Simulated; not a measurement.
**The cluster Al4O6: reading failed and doubtful runs**

Aim: try 3 inputs for the cluster Al4O6 as typed, read how each ends, and find what has to change.

Method: the settings change from run to run; program: unnamed code, Gaussian basis.

## 1. The molecule

An earlier r2SCAN-D4/def2-SVP relaxation fixed the geometry.

10 atoms, charge 0, spin multiplicity 1.

Atoms are counted from 1 here; the program's logs count them from 0.

Bond lengths: Al1–O6 1.738 Å, Al1–O9 1.738 Å, Al1–O10 1.738 Å, Al2–O5 1.738 Å, Al2–O8 1.738 Å, Al2–O9 1.738 Å, Al3–O7 1.738 Å, Al3–O8 1.738 Å, Al3–O10 1.738 Å, Al4–O5 1.738 Å, Al4–O6 1.738 Å, Al4–O7 1.738 Å. Angles: O6–Al1–O9 113.3°, O6–Al1–O10 113.3°, O9–Al1–O10 113.3°, O5–Al2–O8 113.3°, O5–Al2–O9 113.3°, O8–Al2–O9 113.3°, O7–Al3–O8 113.3°, O7–Al3–O10 113.3°, O8–Al3–O10 113.3°, O5–Al4–O6 113.3°, O5–Al4–O7 113.3°, O6–Al4–O7 113.3°, Al2–O5–Al4 101.1°, Al1–O6–Al4 101.0°, Al3–O7–Al4 101.0°, Al2–O8–Al3 101.0°, Al1–O9–Al2 101.0°, Al1–O10–Al3 101.0°.

## 2. Input 1

Input file in.yaml:

```yaml
crystal:
  periodic: [false, false, false]
  atoms:
    - {symbol: Al, position_ang: [0.767945, -1.194516, 1.169568]}
    - {symbol: Al, position_ang: [-1.560146, 0.568271, 0.600162]}
    - {symbol: Al, position_ang: [0.981160, 1.364779, -0.325164]}
    - {symbol: Al, position_ang: [-0.106685, -0.781385, -1.437056]}
    - {symbol: O, position_ang: [-1.668822, -0.224805, -1.031308]}
    - {symbol: O, position_ang: [0.648680, -1.919441, -0.232339]}
    - {symbol: O, position_ang: [0.902585, 0.549543, -1.838726]}
    - {symbol: O, position_ang: [-0.487382, 2.047902, 0.208368]}
    - {symbol: O, position_ang: [-0.880064, -0.624291, 1.742365]}
    - {symbol: O, position_ang: [1.640854, 0.410505, 1.013912]}
basis:
  gaussian: {orbitals: def2-mTZVPP}
hamiltonian: {xc: {name: B97}}
scf: {omitted_lower_state_checks: [starts]}
relax: {f_tol: 0.0001, max_steps: 1}
```

Run with:

```sh
$ dft run in.yaml --threads 4 --pin off --events-out ev --progress --plain --max-ram 8704MiB
```

Standard output:

```text
Functional definition: B97
  name "B97"
  cite "Becke, J. Chem. Phys. 107, 8554 (1997) doi:10.1063/1.475007"
  parameter cx = 0.1943
  parameter cx0 = 0.8094
  parameter cx1 = 0.5073
  parameter cx2 = 0.7481
  parameter css0 = 0.1737
  parameter css1 = 2.3487
  parameter css2 = -2.4868
  parameter cos0 = 0.9454
  parameter cos1 = 0.7471
  parameter cos2 = -4.5961
  exchange = spin_sum(e_x_unif_s*poly(b97_u_x, cx0, cx1, cx2)) + cx*exact_x
  correlation = spin_sum(e_c_pw_same_spin*poly(b97_u_same, css0, css1, css2))
      + integral(e_c_pw_opposite_spin*poly(b97_u_opposite, cos0, cos1, cos2))
these checks for a lower state are left out or cut short: starts
1898 factors; their error is unknown
mean field evaluation 1: about -38643.5791 eV, gradient 1.5e2 eV
mean field evaluation 2: about -38447.9565 eV, gradient 3.1e2 eV
mean field evaluation 4: about -38676.1275 eV, gradient 4.0e1 eV
mean field evaluation 8: about -38678.7544 eV, gradient 1.9e-1 eV
mean field evaluation 16: about -38678.9094 eV, gradient 6.1e-3 eV
mean field -38678.90937703 eV, -1421.4237020995 hartree, gradient 5.2e-5 eV, S^2 0.000000; 0 other end points of the search recorded, 0 dependent functions left out
the calculation of the forces begins
reference -38678.90941371 eV, -1421.4237034474 hartree; 50, 50 occupied and 182, 182 virtual orbitals, 1898 factors
relax step   1: F+E_penalty+E_count = -38678.90937703 eV  Δ(F+E_penalty+E_count) = +0.000e0 eV  max|allowed force component| = 5.816e0 eV/Å  Δτ_max = 0.0000 Å  (35 SCF iters, accepted)
Error: geometry relaxation did not converge after 1 steps: max|allowed force component| = 5.82e0 eV/Å (threshold 1.0e-4). Raise `relax.max_steps` over both its present limit and 1, loosen `relax.f_tol`, or start from a geometry closer to equilibrium. Where this run's directory can be resumed (`checkpoint.write`), a resume goes on for up to `relax.max_steps` more
```

It took 14 s on 4 threads of Arm Neoverse V2, shared host; peak memory 1.1 GiB.

**Diagnosis.** The run did not converge. The relaxation is allowed too few steps for its threshold. The start was also shaken off the relaxed geometry, so there is far to go. Its coordinates are also moved off the relaxed structure. To mend it, raise relax.max_steps.

## 3. Input 2

Input file in.yaml:

```yaml
crystal:
  periodic: [false, false, false]
  atoms:
    - {symbol: Al, position_ang: [0.684824, -0.995878, 1.112904]}
    - {symbol: Al, position_ang: [-1.495455, 0.447855, 0.512468]}
    - {symbol: Al, position_ang: [0.936859, 1.336305, -0.189413]}
    - {symbol: Al, position_ang: [-0.126299, -0.788228, -1.435969]}
    - {symbol: O, position_ang: [-1.755394, -0.368595, -0.999599]}
    - {symbol: O, position_ang: [0.604549, -1.931221, -0.349726]}
    - {symbol: O, position_ang: [0.877466, 0.593210, -1.759378]}
    - {symbol: O, position_ang: [-0.604578, 1.931199, 0.349652]}
    - {symbol: O, position_ang: [-0.877329, -0.593197, 1.759369]}
    - {symbol: O, position_ang: [1.755368, 0.368552, 0.999703]}
basis:
  gaussian: {orbitals: def2-TZVPP, fitting: {mean_field: cc-pVTZ-jkfit}}
magnetization: {spin_polarized: true, initial_magnetization: 1}
hamiltonian: {xc: {name: HF}}
correlation: {method: rpa, electrons: outside_noble_gas}
```

Launched as before.

Standard output:

```text
Error: a molecule whose nuclei and cores have a total charge of 100 cannot have a net charge of 0 together with 1 unpaired electrons
```

Run time: 0.05 s. Hardware: 4 threads of Arm Neoverse V2, shared host.

Diagnosis: The program refused the input. The number of unpaired electrons doesn't fit the electron count. Cure: make charge and initial_magnetization agree: an even electron count takes an even number of unpaired electrons.

## 4. Input 3

Input file in.yaml:

```yaml
crystal:
  periodic: [false, false, false]
  atoms:
    - {symbol: Al, position_ang: [0.684824, -0.995878, 1.112904]}
    - {symbol: Al, position_ang: [-1.495455, 0.447855, 0.512468]}
    - {symbol: Al, position_ang: [0.936859, 1.336305, -0.189413]}
    - {symbol: Al, position_ang: [-0.126299, -0.788228, -1.435969]}
    - {symbol: O, position_ang: [-1.755394, -0.368595, -0.999599]}
    - {symbol: O, position_ang: [0.877466, 0.593210, -1.459378]}
    - {symbol: O, position_ang: [0.877466, 0.593210, -1.759378]}
    - {symbol: O, position_ang: [-0.604578, 1.931199, 0.349652]}
    - {symbol: O, position_ang: [-0.877329, -0.593197, 1.759369]}
    - {symbol: O, position_ang: [1.755368, 0.368552, 0.999703]}
basis:
  gaussian: {orbitals: def2-mTZVPP}
total_charge: 1
magnetization: {spin_polarized: true, initial_magnetization: 1}
hamiltonian: {xc: {name: B3LYP5}}
```

The command is unchanged.

Standard output:

```text
Functional definition: B3LYP5
  name "B3LYP5"
  cite "Stephens, Devlin, Chabalowski & Frisch, J. Phys. Chem. 98, 11623 (1994) doi:10.1021/j100096a001"
  cite "Becke, Phys. Rev. A 38, 3098 (1988) doi:10.1103/PhysRevA.38.3098"
  cite "Lee, Yang & Parr, Phys. Rev. B 37, 785 (1988) doi:10.1103/PhysRevB.37.785"
  cite "Vosko, Wilk & Nusair, Can. J. Phys. 58, 1200 (1980) doi:10.1139/p80-159"
  parameter a0 = 0.2
  parameter ax = 0.72
  parameter ac = 0.81
  exchange = (1 - a0 - ax)*slater_x + ax*b88_x + a0*exact_x
  correlation = (1 - ac)*vwn5_c + ac*lyp_c
1898 factors; their error is unknown
mean field evaluation 1: about -37856.9876 eV, gradient 1.5e2 eV
mean field evaluation 2: about -37099.7022 eV, gradient 3.5e2 eV
mean field evaluation 4: about -37644.6023 eV, gradient 2.3e2 eV
mean field evaluation 8: about -37925.7959 eV, gradient 7.0e0 eV
mean field evaluation 16: about -37926.8123 eV, gradient 2.1e-5 eV
mean field evaluation 32: about -37926.7867 eV, gradient 1.0e0 eV
a density is far from that of the atoms, so the factors are made again for it
2101 factors; integrals over basis functions are off by at most 4.0e-4 eV
mean field -37926.81419734 eV, -1393.7847140342 hartree, gradient 3.3e-6 eV, S^2 0.837534; 0 other end points of the search recorded, 0 dependent functions left out
reference -37926.81447885 eV, -1393.7847243797 hartree; 50, 49 occupied and 182, 183 virtual orbitals, 2101 factors
Total energy: -37926.81447885 eV, -1393.7847243797 hartree
```

It took 77 s on 4 threads of Arm Neoverse V2, shared host; peak memory 2.1 GiB.

Diagnosis: It ended without an error, which proves nothing about the input. One atom was put on top of another. The shortest distance is 0.30 Å (O6–O7), against 1.74 Å in the relaxed molecule. It also asks for charge 1 and multiplicity 2, another species or state than the molecule above. Its energy is no property of the relaxed molecule. Cure: restore the atom's position.

## 5. Summary

```
input               level          ended                                                            cause    time
    1     B97/def2-mTZVPP  not converged        the relaxation is allowed too few steps for its threshold    14 s
    2      RPA/def2-TZVPP        refused  the number of unpaired electrons doesn't fit the electron count  0.05 s
    3  B3LYP5/def2-mTZVPP      converged                               one atom was put on top of another    77 s
```

**Reading.** 1 not converged, 1 refused, 1 converged. A refusal costs no computing time. The dangerous case is the input that converges on a wrong geometry, charge, spin, basis or grid: often only a look at the input shows it.
